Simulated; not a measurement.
# Molecular dynamics of Cs2NaBiBr6

The input (input.yaml):

```yaml
accuracy: low
crystal:
  lattice:
    - [11.766643, 0.0, 0.0]
    - [0.0, 11.766643, 0.0]
    - [0.0, 0.0, 11.766643]
  atoms:
    - { symbol: Cs, position: [0.69070394, 0.74446253, 0.77652864] }
    - { symbol: Cs, position: [0.24852032, 0.27673131, 0.23995428] }
    - { symbol: Na, position: [0.53113326, 0.4771705, 0.5419272] }
    - { symbol: Bi, position: [0.02938074, -0.01989331, -0.02715605] }
    - { symbol: Br, position: [0.19622658, 0.56388989, 0.56161913] }
    - { symbol: Br, position: [0.42574067, 0.51607755, 0.26057532] }
    - { symbol: Br, position: [0.72648138, 0.46882944, 0.42729666] }
    - { symbol: Br, position: [0.45693708, 0.2524718, 0.48310384] }
    - { symbol: Br, position: [0.49067202, 0.74810521, 0.5518618] }
    - { symbol: Br, position: [0.52585179, 0.45036654, 0.77770808] }
    - { symbol: Cs, position: [0.23880053, 0.30268691, 0.72242984] }
    - { symbol: Cs, position: [0.75772618, 0.71570479, 0.26215018] }
    - { symbol: Na, position: [0.04191012, 0.01887225, 0.44885185] }
    - { symbol: Bi, position: [0.47817755, 0.50544203, 0.00409134] }
    - { symbol: Br, position: [0.77841364, 0.01867455, 0.50340179] }
    - { symbol: Br, position: [0.0587029, 0.03950168, 0.23790289] }
    - { symbol: Br, position: [0.29870277, -0.05170377, 0.4877621] }
    - { symbol: Br, position: [-0.0735902, 0.7462715, 0.48984779] }
    - { symbol: Br, position: [-0.02500167, 0.25953212, 0.5563414] }
    - { symbol: Br, position: [0.03145404, -0.12283863, 0.75439107] }
    - { symbol: Cs, position: [0.24875762, 0.78963592, 0.19575366] }
    - { symbol: Cs, position: [0.75722257, 0.26189543, 0.74869155] }
    - { symbol: Na, position: [-0.04331982, 0.50780925, 0.07290071] }
    - { symbol: Bi, position: [0.53446326, -0.00738781, 0.48015497] }
    - { symbol: Br, position: [0.73129557, 0.52627222, 0.02052966] }
    - { symbol: Br, position: [-0.05188607, 0.50530755, 0.77729295] }
    - { symbol: Br, position: [0.23732812, 0.46152142, -0.03386175] }
    - { symbol: Br, position: [0.00107658, 0.23883877, -0.01857605] }
    - { symbol: Br, position: [0.00920417, 0.73414691, 0.0460002] }
    - { symbol: Br, position: [0.00580262, 0.50060879, 0.29901646] }
    - { symbol: Cs, position: [0.79065367, 0.21134766, 0.20788763] }
    - { symbol: Cs, position: [0.31186745, 0.76988108, 0.76543594] }
    - { symbol: Na, position: [0.52219629, 0.03794341, -0.02056317] }
    - { symbol: Bi, position: [-0.04490267, 0.50328493, 0.5370022] }
    - { symbol: Br, position: [0.25877679, 0.04131729, -0.0225599] }
    - { symbol: Br, position: [0.55771797, 0.00855597, 0.73535726] }
    - { symbol: Br, position: [0.77271804, 0.01844479, -0.0375331] }
    - { symbol: Br, position: [0.47108771, 0.74569219, -0.00165152] }
    - { symbol: Br, position: [0.49977316, 0.27509988, 0.06004395] }
    - { symbol: Br, position: [0.53550594, -0.02881602, 0.2221835] }
basis:
  ecutwfc: 420.0
kpoints:
  mp_grid: { grid: [1, 1, 1] }
hamiltonian:
  xc: pbe
scf:
  occupations: { method: fermi_dirac, width: 0.05 }
  lower_state_search: "off"
md:
  timestep: 2
  n_steps: 400
  ensemble: nvt_nose_hoover
  temperature: 1440.0
  initial_velocities: maxwell_boltzmann
  seed: 948277
  nose_hoover: { tau: 50.0, chain_length: 1 }
```

Run as:

```bash
$ dft run input.yaml --threads 4 --pin off --max-ram 10240MiB --backend cpu --events-out ev --progress --plain --runs-dir out
```

It goes on from the last frame of an earlier run, with new velocities.

Output, in part (step lines):

```
md step     0: t =     0.00 fs  T =  1440.0 K  F+E_penalty+E_count = -167746.14242111 eV  E_kin = 7.259242 eV  conserved = -167738.88317957 eV  (8 SCF iters)
md step     1: t =     2.00 fs  T =  1445.4 K  F+E_penalty+E_count = -167746.16979669 eV  E_kin = 7.286576 eV  conserved = -167738.88320988 eV  (7 SCF iters)
md step     2: t =     4.00 fs  T =  1449.7 K  F+E_penalty+E_count = -167746.19128733 eV  E_kin = 7.307934 eV  conserved = -167738.88324568 eV  (7 SCF iters)
md step     3: t =     6.00 fs  T =  1452.6 K  F+E_penalty+E_count = -167746.20644845 eV  E_kin = 7.322805 eV  conserved = -167738.88328433 eV  (7 SCF iters)
md step     4: t =     8.00 fs  T =  1454.2 K  F+E_penalty+E_count = -167746.21482200 eV  E_kin = 7.330689 eV  conserved = -167738.88332006 eV  (7 SCF iters)
md step     5: t =    10.00 fs  T =  1454.3 K  F+E_penalty+E_count = -167746.21601677 eV  E_kin = 7.331175 eV  conserved = -167738.88334637 eV  (3 SCF iters)
md step     6: t =    12.00 fs  T =  1452.9 K  F+E_penalty+E_count = -167746.20979073 eV  E_kin = 7.324026 eV  conserved = -167738.88335794 eV  (3 SCF iters)
md step     7: t =    14.00 fs  T =  1449.9 K  F+E_penalty+E_count = -167746.19613469 eV  E_kin = 7.309261 eV  conserved = -167738.88335114 eV  (3 SCF iters)
[... lines left out ...]
```

The steps, from the saved trajectory:

```
time (fs)  T (K)  potential energy less start (eV)  conserved less start (meV/atom)
        0   1440                             0.000                             0.00
       26   1409                             0.146                             0.00
       52   1326                             0.640                             0.01
       78   1377                             0.713                             0.00
      104   1447                             0.882                             0.01
      130   1466                             1.311                             0.01
      156   1495                             1.615                             0.00
      182   1414                             2.371                             0.03
      208   1500                             2.288                             0.02
      234   1554                             2.219                            -0.02
      260   1401                             2.958                            -0.01
      286   1346                             3.311                             0.03
      312   1503                             2.776                             0.02
      338   1603                             2.383                             0.01
      364   1374                             3.262                             0.01
      390   1111                             4.531                             0.03
      416   1183                             4.764                             0.01
      442   1334                             5.242                             0.04
      468   1764                             4.836                             0.04
      494   2112                             4.122                             0.03
      520   1834                             4.290                             0.03
      546   1286                             5.023                             0.03
      572   1016                             5.156                             0.03
      598   1091                             4.443                             0.03
      624   1373                             3.391                             0.01
      650   1497                             3.421                             0.02
      676   1461                             4.143                             0.03
      702   1450                             4.667                             0.04
      728   1539                             4.637                             0.02
      754   1567                             4.674                             0.03
      780   1493                             4.880                             0.03
```

All steps were run. The conserved energy stayed within 0.047 meV per atom of its start (net change 0.04 meV per atom), so the integration is sound. A run of 0.8 ps of so small a system gives no equilibrium averages. Limits of this set-up: coarse k mesh, low accuracy level.

Mean squared displacements from the first frame to the last, about the centre of mass: Cs 1.36 Å², Na 1.20 Å², Bi 0.76 Å², Br 1.50 Å².

Last frame:

```xyz
40
Lattice="11.7666 0.0000 0.0000 0.0000 11.7666 0.0000 0.0000 0.0000 11.7666" Properties=species:S:1:pos:R:3
Cs 8.542 8.738 8.614
Cs 3.129 3.557 3.718
Na 5.807 5.176 6.105
Bi 0.001 -0.481 0.419
Br 3.405 6.297 6.640
Br 5.929 5.758 2.967
Br 8.626 6.436 4.550
Br 7.242 3.002 5.263
Br 5.503 9.316 5.535
Br 6.135 5.028 8.658
Cs 2.839 2.744 9.904
Cs 7.955 9.744 3.105
Na -0.183 0.328 5.980
Bi 6.198 6.077 -0.301
Br 8.215 0.002 7.002
Br 1.016 -0.727 3.143
Br 2.666 -0.236 5.668
Br -0.360 8.454 6.110
Br 0.428 3.217 5.621
Br -0.018 0.316 9.095
Cs 3.293 8.376 2.616
Cs 9.396 3.524 9.190
Na 0.200 6.566 -0.451
Bi 5.761 0.309 6.239
Br 9.391 5.965 0.531
Br 0.273 5.925 8.689
Br 3.497 6.268 -0.760
Br 0.031 2.275 1.075
Br -0.684 8.557 0.966
Br 0.499 5.501 2.699
Cs 8.659 3.046 2.238
Cs 2.548 9.130 8.296
Na 5.821 -0.389 -0.354
Bi -0.385 5.880 5.292
Br 2.579 -1.651 -0.363
Br 5.610 -0.800 9.022
Br 8.911 0.742 -0.558
Br 6.331 8.574 -0.586
Br 5.609 2.640 0.175
Br 5.007 0.271 2.419
```

Run time: 29 min on 4 threads of Arm Neoverse V1, with other jobs on the host, peak memory 1.5 GiB.
